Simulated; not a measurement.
# BaSn2: response to strain

Aim: deform BaSn2 (equal xx and yy strain of +2 %) and compute stress, forces and field gradients with LAPW, PAW and all-electron datasets made for the crystal.

Program: an electronic-structure code. Level of theory: DFT LDA, scalar-relativistic. These are calculated values, not measurements.

## 1. The system as given

It takes space group P-3m1 (No. 164, trigonal). Conventional cell: a = 4.652 Å, b = 4.652 Å, c = 5.546 Å, α = 90.00°, β = 90.00°, γ = 120.00°. Ba (site symmetry -3m) has 6 Sn at 3.47 Å in its first shell of neighbours. Sn (site symmetry 3m) is surrounded by 3 Sn at 2.92 Å and 3 Ba at 3.47 Å.

As a file:

```cif
data_structure
_symmetry_space_group_name_H-M 'P 1'
_symmetry_Int_Tables_number 1
_cell_length_a 4.6520
_cell_length_b 4.6520
_cell_length_c 5.5460
_cell_angle_alpha 90.000
_cell_angle_beta 90.000
_cell_angle_gamma 120.000
_cell_volume 103.94
loop_
_atom_site_label
_atom_site_type_symbol
_atom_site_fract_x
_atom_site_fract_y
_atom_site_fract_z
_atom_site_occupancy
Ba1 Ba 0.00000 0.00000 0.50000 1
Sn1 Sn 0.66667 0.33333 0.89694 1
Sn2 Sn 0.33333 0.66667 0.10306 1
```

Atoms are numbered in the order of the input: Ba1, Sn2, Sn3.

## 2. The deformed structure

Space group P-3m1 before, P-3m1 after.

## 3. All-electron LAPW

The input, input.yaml:

```yaml
crystal:
  lattice:
    - [4.7450399212, 0.0, 0.0]
    - [-2.3725199606, 4.1093251137, 0.0]
    - [0.0, 0.0, 5.546]
  atoms:
    - { symbol: Ba, position: [0.0, 0.0, 0.5] }
    - { symbol: Sn, position: [0.6666666667, 0.3333333333, 0.89694] }
    - { symbol: Sn, position: [0.3333333333, 0.6666666667, 0.10306] }
kpoints:
  mp_grid: { grid: [8, 8, 6] }
  band_path:
    path:
      - [0.0, 0.0, 0.0]
      - [0.5, 0.0, 0.0]
      - [0.3333333333, 0.3333333333, 0.0]
      - [0.0, 0.0, 0.0]
      - [0.0, 0.0, 0.5]
      - [0.5, 0.0, 0.5]
      - [0.3333333333, 0.3333333333, 0.5]
      - [0.0, 0.0, 0.5]
      - [0.5, 0.0, 0.5]
    npoints: 5
scf:
  occupations: { method: fermi_dirac, width: 0.08 }
hamiltonian:
  xc: lda
  pseudopotentials: { kind: all_electron, lapw: { basis_error: 0.0005 } }
output:
  forces: true
  stress: true
  eigenvalues: true
```

Started as:

```console
$ dft run input.yaml --threads 1 --pin off --max-ram 4096MiB --backend cpu --events-out ev --progress --plain --runs-dir out
```

The log of the run:

```text
LAPW: plane waves up to 7.934 Å⁻¹, error target 5.0e-4 eV per atom; small_component_spin mean_spin; Sn in spheres of 1.484 Å, 22 of its electrons in bands, Dirac shells []; Ba in spheres of 1.484 Å, 28 of its electrons in bands, Dirac shells []
Engine: dft
Pseudopotentials: kind: all_electron
Pseudopotential: Ba, LAPW, valence charge 28, Koelling and Harmon's equation, gaussian nucleus
Pseudopotential: Sn, LAPW, valence charge 22, Koelling and Harmon's equation, gaussian nucleus
Functional definition: SPW92
  exchange = slater_x
  correlation = pw_c
Crystal: 3 atoms, lattice volume = 108.141 Å³
Basis set: ecut = 239.85483321754225 eV, 909 PW (Γ), exchange–correlation at level 2
Bands: 44, of which v1, the nominal top of the filled ones, is band 36 counted from 1 (35 counted from 0)
Symmetry: 12 space group operations
Space group: P-3m1 (ITA 164), of the structure as read, at distance tolerance 4.8e-5 Å
k-points: 50 of 384
Non-local potential: Ba, projectors of the file, none
Non-local potential: Sn, projectors of the file, none
Initial density: superposition of atomic densities (chi_scale 0.1, normalization cell, long waves kept (reshape's long-wave potential 0.01 eV rms))
Initial wavefunctions: plane waves of lowest kinetic energy (no species holds an atomic orbital)
Functional: x = slater, c = lda
iter 1 solved again at ethr=3.76e-4 eV; its pass at ethr=1.00e-1 eV (dr2=2.71e-1 eV) is discarded
SCF iter   1: F=—  HF=-557094.375060 eV  |F-HF|=—  |Δ(HF+E_count)|=         —  Δρ=1.24e-2  dr2=2.72e-1  ethr=3.76e-4  ⟨swp⟩=2.8  Hψ=14197  notcnv=0
preconditioner: auto → Resta (q_TF=auto, 2.549 Å⁻¹)  ε∞=2.4  [insulator: Δε(μ)=0.364 eV  Ē_g=18.126 eV  σ=0.080 eV  W_gap=0.58  n_scr=22 (ndim 8)  ℏωp=21.4 eV  f_vac=0.000  D(μ)=0.31/eV (n_scr^D=0)  ε∞_Penn≈2.4]
SCF iter   2: F=—  HF=-557094.284736 eV  |F-HF|=—  |Δ(HF+E_count)|=   9.03e-2  Δρ=6.91e-3  dr2=9.48e-2  ethr=3.76e-4  ⟨swp⟩=2.1  Hψ=6677  notcnv=0
SCF iter   3: F=—  HF=-557094.268627 eV  |F-HF|=—  |Δ(HF+E_count)|=   1.61e-2  Δρ=2.58e-3  dr2=1.25e-2  ethr=1.32e-4  ⟨swp⟩=2.0  Hψ=6647  notcnv=0
iter 4 solved again at ethr=7.77e-7 eV; its pass at ethr=1.73e-5 eV (dr2=5.59e-4 eV) is discarded
SCF iter   4: F=—  HF=-557094.266407 eV  |F-HF|=—  |Δ(HF+E_count)|=         —  Δρ=5.26e-4  dr2=5.60e-4  ethr=7.77e-7  ⟨swp⟩=2.0  Hψ=10963  notcnv=0
the basis was enlarged: its passes take 211.2 KiB over the memory plan, 1 of 1 planned eigensolver slots
SCF iter   5: F=—  HF=-557094.266429 eV  |F-HF|=—  |Δ(HF+E_count)|=   2.20e-5  Δρ=1.86e-4  dr2=6.44e-5  ethr=7.77e-7  ⟨swp⟩=2.0  Hψ=6480  notcnv=0
SCF iter   6: F=—  HF=-557094.266405 eV  |F-HF|=—  |Δ(HF+E_count)|=   2.38e-5  Δρ=4.46e-5  dr2=3.88e-6  ethr=8.94e-8  ⟨swp⟩=3.0  Hψ=6580  notcnv=0
SCF iter   7: F=—  HF=-557094.266405 eV  |F-HF|=—  |Δ(HF+E_count)|=   2.53e-7  Δρ=1.83e-5  dr2=6.42e-7  ethr=5.39e-9  ⟨swp⟩=2.5  Hψ=6510  notcnv=0
SCF iter   8: F=-557094.266405 eV  HF=-557094.266405 eV  |F-HF|=2.51e-8  |Δ(HF+E_count)|=   1.06e-7  Δρ=1.97e-6  dr2=6.55e-9  ethr=8.92e-10  ⟨swp⟩=3.0  Hψ=6621  notcnv=0
SCF 1 converged in 8 iterations: F = -557094.266405 eV  dr2 = 6.55e-9
NSCF: frozen V_eff on 41 k-points
SCF converged after 8 iterations
Free energy (F): -557094.266405 eV
Harris-Foulkes:  -557094.266405 eV  (|F-HF|=2.51e-8)
Internal energy: -557094.258398 eV  (E = F + TS)
E sigma→0 (E₀):  -557094.262401 eV
Entropy (-TS):   -0.008007 eV (-2.669 meV/atom)
Fermi energy:    11.114070 eV
--- Per-component energies (eV) ---
  E_band       = -3705.479326
  E_kinetic    = 588800.965615
  E_xc         = -13924.699207
  E_electrostatic = -1131970.524806  (all electrons and nuclei)
  E_smearing   = -0.008007  (= −TS)
  E_closure    = 0.000000  (closes the sum)
  E_atoms      = -557081.158082  (free atoms, spherical and without spin; not in F)
  Σ components = -557094.266405   (vs F -557094.266405, Δ=0.00e0)
  Basis errors (estimates in eV, not in F): energy 1.6e-4 per atom: plane waves 1.4e-4 (7.9e-5 summed), levels above the bands 2.2e-25, relativity 4.0e-9, radial functions 1.7e-5, core shells 8.7e-9; eigenvalues (radial functions only) 8.3e-6; not estimated: angular momenta, meshes, grids; target (lapw.basis_error) 5.0e-4; muffin-tin radii Sn 1.484 Å, Ba 1.484 Å
--- Forces (eV/Å), atoms counted from 1 ---
  atom   1  Ba    -0.00000000     0.00000000     0.00000000
  atom   2  Sn    -0.00000000    -0.00000000     0.00643389
  atom   3  Sn    -0.00000000     0.00000000    -0.00643389
  max |Σ_I F_I| component: 4.63e-18 eV/Å
--- Stress (GPa, compression-positive) ---
       -2.947391       0.000000      -0.000000
       -0.000000      -2.947391       0.000000
       -0.000000       0.000000      -2.610954
  P = ⅓ Tr σ = -2.8352 GPa (-28.352 kbar)
--- Band table (eV; the first three rows and the last of 50) ---
  k-point 0: bands = ["-226.5167", "-163.9019", "-163.8959", "-163.8959", "-117.8280", "-117.8271", "-73.7549", "-73.7549", "-73.7482", "-73.7482", "-73.7255", "-73.7239", "-73.0313", "-73.0285", "-73.0285", "-73.0210", "-73.0210", "-17.3193", "-10.3513", "-10.3513", "-10.2542", "-10.2542", "-10.1658", "-10.1427", "-10.0907", "-10.0907", "-10.0558", "-10.0558", "-2.6014", "-2.3691", "-2.3691", "1.4547", "7.0093", "9.7941", "9.8104", "9.8104", "11.3126", "13.0653", "13.0653", "13.6757", "13.9167", "13.9167", "14.4722", "14.4722"]
  k-point 1: bands = ["-226.5167", "-163.9019", "-163.8959", "-163.8959", "-117.8280", "-117.8271", "-73.7549", "-73.7549", "-73.7482", "-73.7482", "-73.7255", "-73.7239", "-73.0313", "-73.0285", "-73.0285", "-73.0210", "-73.0210", "-17.3190", "-10.3516", "-10.3516", "-10.2544", "-10.2544", "-10.1657", "-10.1424", "-10.0906", "-10.0906", "-10.0555", "-10.0555", "-2.6338", "-2.3682", "-2.3682", "1.5706", "6.6978", "9.9066", "9.9066", "9.9685", "11.5043", "12.5058", "12.5058", "13.7570", "13.7570", "13.8018", "15.0465", "15.0465"]
  k-point 2: bands = ["-226.5167", "-163.9019", "-163.8959", "-163.8959", "-117.8280", "-117.8271", "-73.7549", "-73.7549", "-73.7482", "-73.7482", "-73.7255", "-73.7239", "-73.0313", "-73.0285", "-73.0285", "-73.0210", "-73.0210", "-17.3184", "-10.3522", "-10.3522", "-10.2546", "-10.2546", "-10.1656", "-10.1420", "-10.0904", "-10.0904", "-10.0550", "-10.0550", "-2.6958", "-2.3663", "-2.3663", "1.8201", "6.1460", "10.1561", "10.1561", "10.2512", "11.8278", "11.8278", "11.9748", "13.2526", "13.2526", "13.4721", "15.9064", "16.3278"]
  k-point 49: bands = ["-226.5167", "-163.9019", "-163.8959", "-163.8959", "-117.8276", "-117.8275", "-73.7555", "-73.7523", "-73.7512", "-73.7476", "-73.7246", "-73.7244", "-73.0313", "-73.0285", "-73.0285", "-73.0210", "-73.0210", "-17.3036", "-10.3744", "-10.2732", "-10.2495", "-10.2040", "-10.1817", "-10.1653", "-10.1567", "-10.0854", "-10.0767", "-10.0349", "-2.5846", "-2.5694", "-2.5065", "3.3294", "4.0059", "8.2831", "9.2647", "9.3536", "12.4874", "12.9199", "13.4936", "14.3196", "14.9105", "15.0223", "15.8756", "16.8752"]
```

It took 57 s on 1 thread of Arm Neoverse V2, shared host; peak memory 0.55 GiB.

Read from it: pressure -2.84 GPa; no gap; largest force 0.006 eV/Å.

## 4. Frozen-core PAW

The input, input.yaml:

```yaml
crystal:
  lattice:
    - [4.7450399212, 0.0, 0.0]
    - [-2.3725199606, 4.1093251137, 0.0]
    - [0.0, 0.0, 5.546]
  atoms:
    - { symbol: Ba, position: [0.0, 0.0, 0.5] }
    - { symbol: Sn, position: [0.6666666667, 0.3333333333, 0.89694] }
    - { symbol: Sn, position: [0.3333333333, 0.6666666667, 0.10306] }
kpoints:
  mp_grid: { grid: [8, 8, 6] }
scf:
  occupations: { method: fermi_dirac, width: 0.08 }
hamiltonian:
  xc: lda
  pseudopotentials: { kind: paw }
output:
  forces: true
  stress: true
  eigenvalues: true
  efg: { contact_densities: true }
```

Started as:

```console
$ dft run input.yaml --threads 1 --pin off --max-ram 4096MiB --backend cpu --events-out ev --progress --plain --runs-dir out
```

The log of the run:

```text
Sn, Ba: output.efg is read without spin–orbit coupling, which moves field gradients at and beside such atoms by some per cent and up to a factor of two; PAW files take it under magnetization.noncollinear and magnetization.spin_orbit
[... 1 set-up line as earlier in the session ...]
Pseudopotentials: kind: paw
Pseudopotential: Ba, paw, valence charge 10, recommended cutoff 420 eV (normal)
Pseudopotential: Sn, paw, valence charge 14, recommended cutoff 420 eV (normal)
[... 3 set-up lines as earlier in the session ...]
Crystal: 3 atoms, lattice volume = 108.141 Å³
Basis set: ecut = 420 eV, 2077 PW (Γ)
Bands: 23, of which v1, the nominal top of the filled ones, is band 19 counted from 1 (18 counted from 0)
[... 2 set-up lines as earlier in the session ...]
k-points: 50 of 384
Non-local potential: Ba, projectors of the file, l = 0: 3, l = 1: 2, l = 2: 2, l = 3: 2
Non-local potential: Sn, projectors of the file, l = 0: 2, l = 1: 2, l = 2: 2, l = 3: 2
PAW form: soft (Blöchl's): semilocal exchange-correlation on the pseudo side does not see the compensation charge
PAW frozen core: Ba, regenerated for the run's functional, and the local potential with it (the file was generated under x = pbe(κ = 0.804, μ = 0.2195149727645171), c = pbe(β = 0.06672455060314922))
PAW frozen core: Sn, regenerated for the run's functional, and the local potential with it (the file was generated under x = pbe(κ = 0.804, μ = 0.2195149727645171), c = pbe(β = 0.06672455060314922))
PAW one-centre angular grid: Ba, 194 points (default); XC on 64 Gauss nodes
PAW one-centre angular grid: Sn, 590 points (default); XC on 64 Gauss nodes
Initial density: superposition of atomic densities (neutral atoms: chi_scale 0, normalization atom), corrected by the library's trained network
Initial wavefunctions: pseudopotential atomic-orbital guess
[... 1 set-up line as earlier in the session ...]
SCF iter   1: F=—  HF=-17540.568668 eV  |F-HF|=—  |Δ(HF+E_count)|=         —  Δρ=5.36e-3  dr2=1.89e-2  ethr=1.77e-3  ⟨swp⟩=7.9  Hψ=6583  notcnv=0
preconditioner: auto → Kerker (q_TF=auto, 2.292 Å⁻¹)  [metal: Δε(μ)=0.238 eV  Ē_g=16.952 eV  σ=0.080 eV  W_gap=0.47  n_scr=22 (ndim 8)  ℏωp=21.4 eV  f_vac=0.000  D(μ)=0.34/eV (n_scr^D=0)]
SCF iter   2: F=—  HF=-17540.562683 eV  |F-HF|=—  |Δ(HF+E_count)|=   5.98e-3  Δρ=2.67e-3  dr2=6.26e-3  ethr=4.97e-5  ⟨swp⟩=2.5  Hψ=2521  notcnv=0
SCF iter   3: F=—  HF=-17540.561349 eV  |F-HF|=—  |Δ(HF+E_count)|=   1.33e-3  Δρ=5.17e-4  dr2=7.44e-4  ethr=1.65e-5  ⟨swp⟩=2.4  Hψ=2101  notcnv=0
SCF iter   4: F=—  HF=-17540.561187 eV  |F-HF|=—  |Δ(HF+E_count)|=   1.63e-4  Δρ=1.23e-4  dr2=7.71e-5  ethr=1.96e-6  ⟨swp⟩=2.0  Hψ=1319  notcnv=0
SCF iter   5: F=—  HF=-17540.561166 eV  |F-HF|=—  |Δ(HF+E_count)|=   2.03e-5  Δρ=5.86e-5  dr2=3.84e-6  ethr=2.03e-7  ⟨swp⟩=3.0  Hψ=2116  notcnv=0
SCF iter   6: F=—  HF=-17540.561164 eV  |F-HF|=—  |Δ(HF+E_count)|=   2.34e-6  Δρ=1.82e-5  dr2=6.99e-7  ethr=1.01e-8  ⟨swp⟩=2.0  Hψ=2028  notcnv=0
SCF iter   7: F=-17540.561164 eV  HF=-17540.561164 eV  |F-HF|=3.83e-8  |Δ(HF+E_count)|=   1.01e-7  Δρ=5.95e-6  dr2=9.68e-8  ethr=2.63e-10  ⟨swp⟩=5.6  Hψ=6893  notcnv=0
SCF 1 converged in 7 iterations: F = -17540.561164 eV  dr2 = 9.68e-8
SCF converged after 7 iterations
Free energy (F): -17540.561164 eV
Harris-Foulkes:  -17540.561164 eV  (|F-HF|=3.83e-8)
Internal energy: -17540.553146 eV  (E = F + TS)
E sigma→0 (E₀):  -17540.557155 eV
Entropy (-TS):   -0.008018 eV (-2.673 meV/atom)
Fermi energy:    8.557763 eV
--- Per-component energies (eV) ---
  E_band       = -280.042807
  E_kinetic    = 544.508098
  E_local      = -2609.371115  (includes V_loc(G=0)·N_el)
  E_nonlocal   = 3.960432
  E_hartree    = 1431.947889
  E_xc         = -924.544507
  E_vxc        = -332.679482  (∫ρ·V_xc dr)
  E_paw        = -13048.134885  (= ΣΔE_a)
  E_vpaw       = -750.358805  (= ΣTr[D̂ρ^β])
  E_aug_tail   = -0.000003  (compensation charges beyond the density's cutoff)
  E_ewald      = -2940.051367
  E_core_change = 1.132312  (= ΣΔE_core)
  E_smearing   = -0.008018  (= −TS)
  E_closure    = 0.000000  (closes the sum)
  Σ components = -17540.561164   (vs F -17540.561164, Δ=0.00e0)
--- Forces (eV/Å), atoms counted from 1 ---
  atom   1  Ba     0.00000000    -0.00000000     0.00000000
  atom   2  Sn     0.00000000     0.00000000     0.00679797
  atom   3  Sn     0.00000000    -0.00000000    -0.00679797
  max |Σ_I F_I| component: 4.60e-31 eV/Å
--- Stress (GPa, compression-positive) ---
       -2.952430      -0.000000       0.000000
       -0.000000      -2.952430       0.000000
        0.000000      -0.000000      -2.613464
  P = ⅓ Tr σ = -2.8394 GPa (-28.394 kbar)
--- PAW observables at the nuclei: V_zz in 10²¹ V/m², potentials from the cell's mean, atoms counted from 1 ---
  atom   1  Ba V_zz =    +3.547919   η = 0.0000   by run symmetry: allowed
            electrostatic potential = -9623.096123 V   contact ρ = 2057499.346908 e/Å³
  atom   2  Sn V_zz =    -6.891442   η = 0.0000   by run symmetry: allowed
            electrostatic potential = -8171.926670 V   contact ρ = 1231468.116324 e/Å³
  atom   3  Sn V_zz =    -6.891442   η = 0.0000   by run symmetry: allowed
            electrostatic potential = -8171.926670 V   contact ρ = 1231468.116324 e/Å³
--- Band table (eV; the first three rows and the last of 50) ---
  k-point 0: bands = ["-19.8774", "-12.9242", "-12.9242", "-12.8275", "-12.8275", "-12.7361", "-12.7130", "-12.6640", "-12.6640", "-12.6289", "-12.6289", "-5.1580", "-4.9255", "-4.9255", "-1.1013", "4.4534", "7.2383", "7.2542", "7.2542", "8.7563", "10.5088", "10.5088", "11.1203"]
  k-point 1: bands = ["-19.8771", "-12.9245", "-12.9245", "-12.8276", "-12.8276", "-12.7360", "-12.7128", "-12.6639", "-12.6639", "-12.6287", "-12.6287", "-5.1904", "-4.9246", "-4.9246", "-0.9854", "4.1420", "7.3504", "7.3504", "7.4124", "8.9482", "9.9494", "9.9494", "11.2013"]
  k-point 2: bands = ["-19.8765", "-12.9251", "-12.9251", "-12.8279", "-12.8279", "-12.7359", "-12.7123", "-12.6636", "-12.6636", "-12.6281", "-12.6281", "-5.2524", "-4.9227", "-4.9227", "-0.7360", "3.5903", "7.5998", "7.5998", "7.6946", "9.2714", "9.2714", "9.4192", "10.6966"]
  k-point 49: bands = ["-19.8618", "-12.9481", "-12.8453", "-12.8206", "-12.7772", "-12.7555", "-12.7378", "-12.7296", "-12.6563", "-12.6478", "-12.6094", "-5.1410", "-5.1260", "-5.0629", "0.7732", "1.4496", "5.7269", "6.7093", "6.7983", "9.9311", "10.3635", "10.9373", "11.7641"]
```

It took 9.6 s on 1 thread of Arm Neoverse V2, shared host; peak memory 0.46 GiB.

This run gives: pressure -2.84 GPa; no gap; largest force 0.007 eV/Å; Vzz Ba1 3.55 (η = 0.00), Sn2 -6.89 (η = 0.00) (10²¹ V/m²).

[end of part 1 of 2]
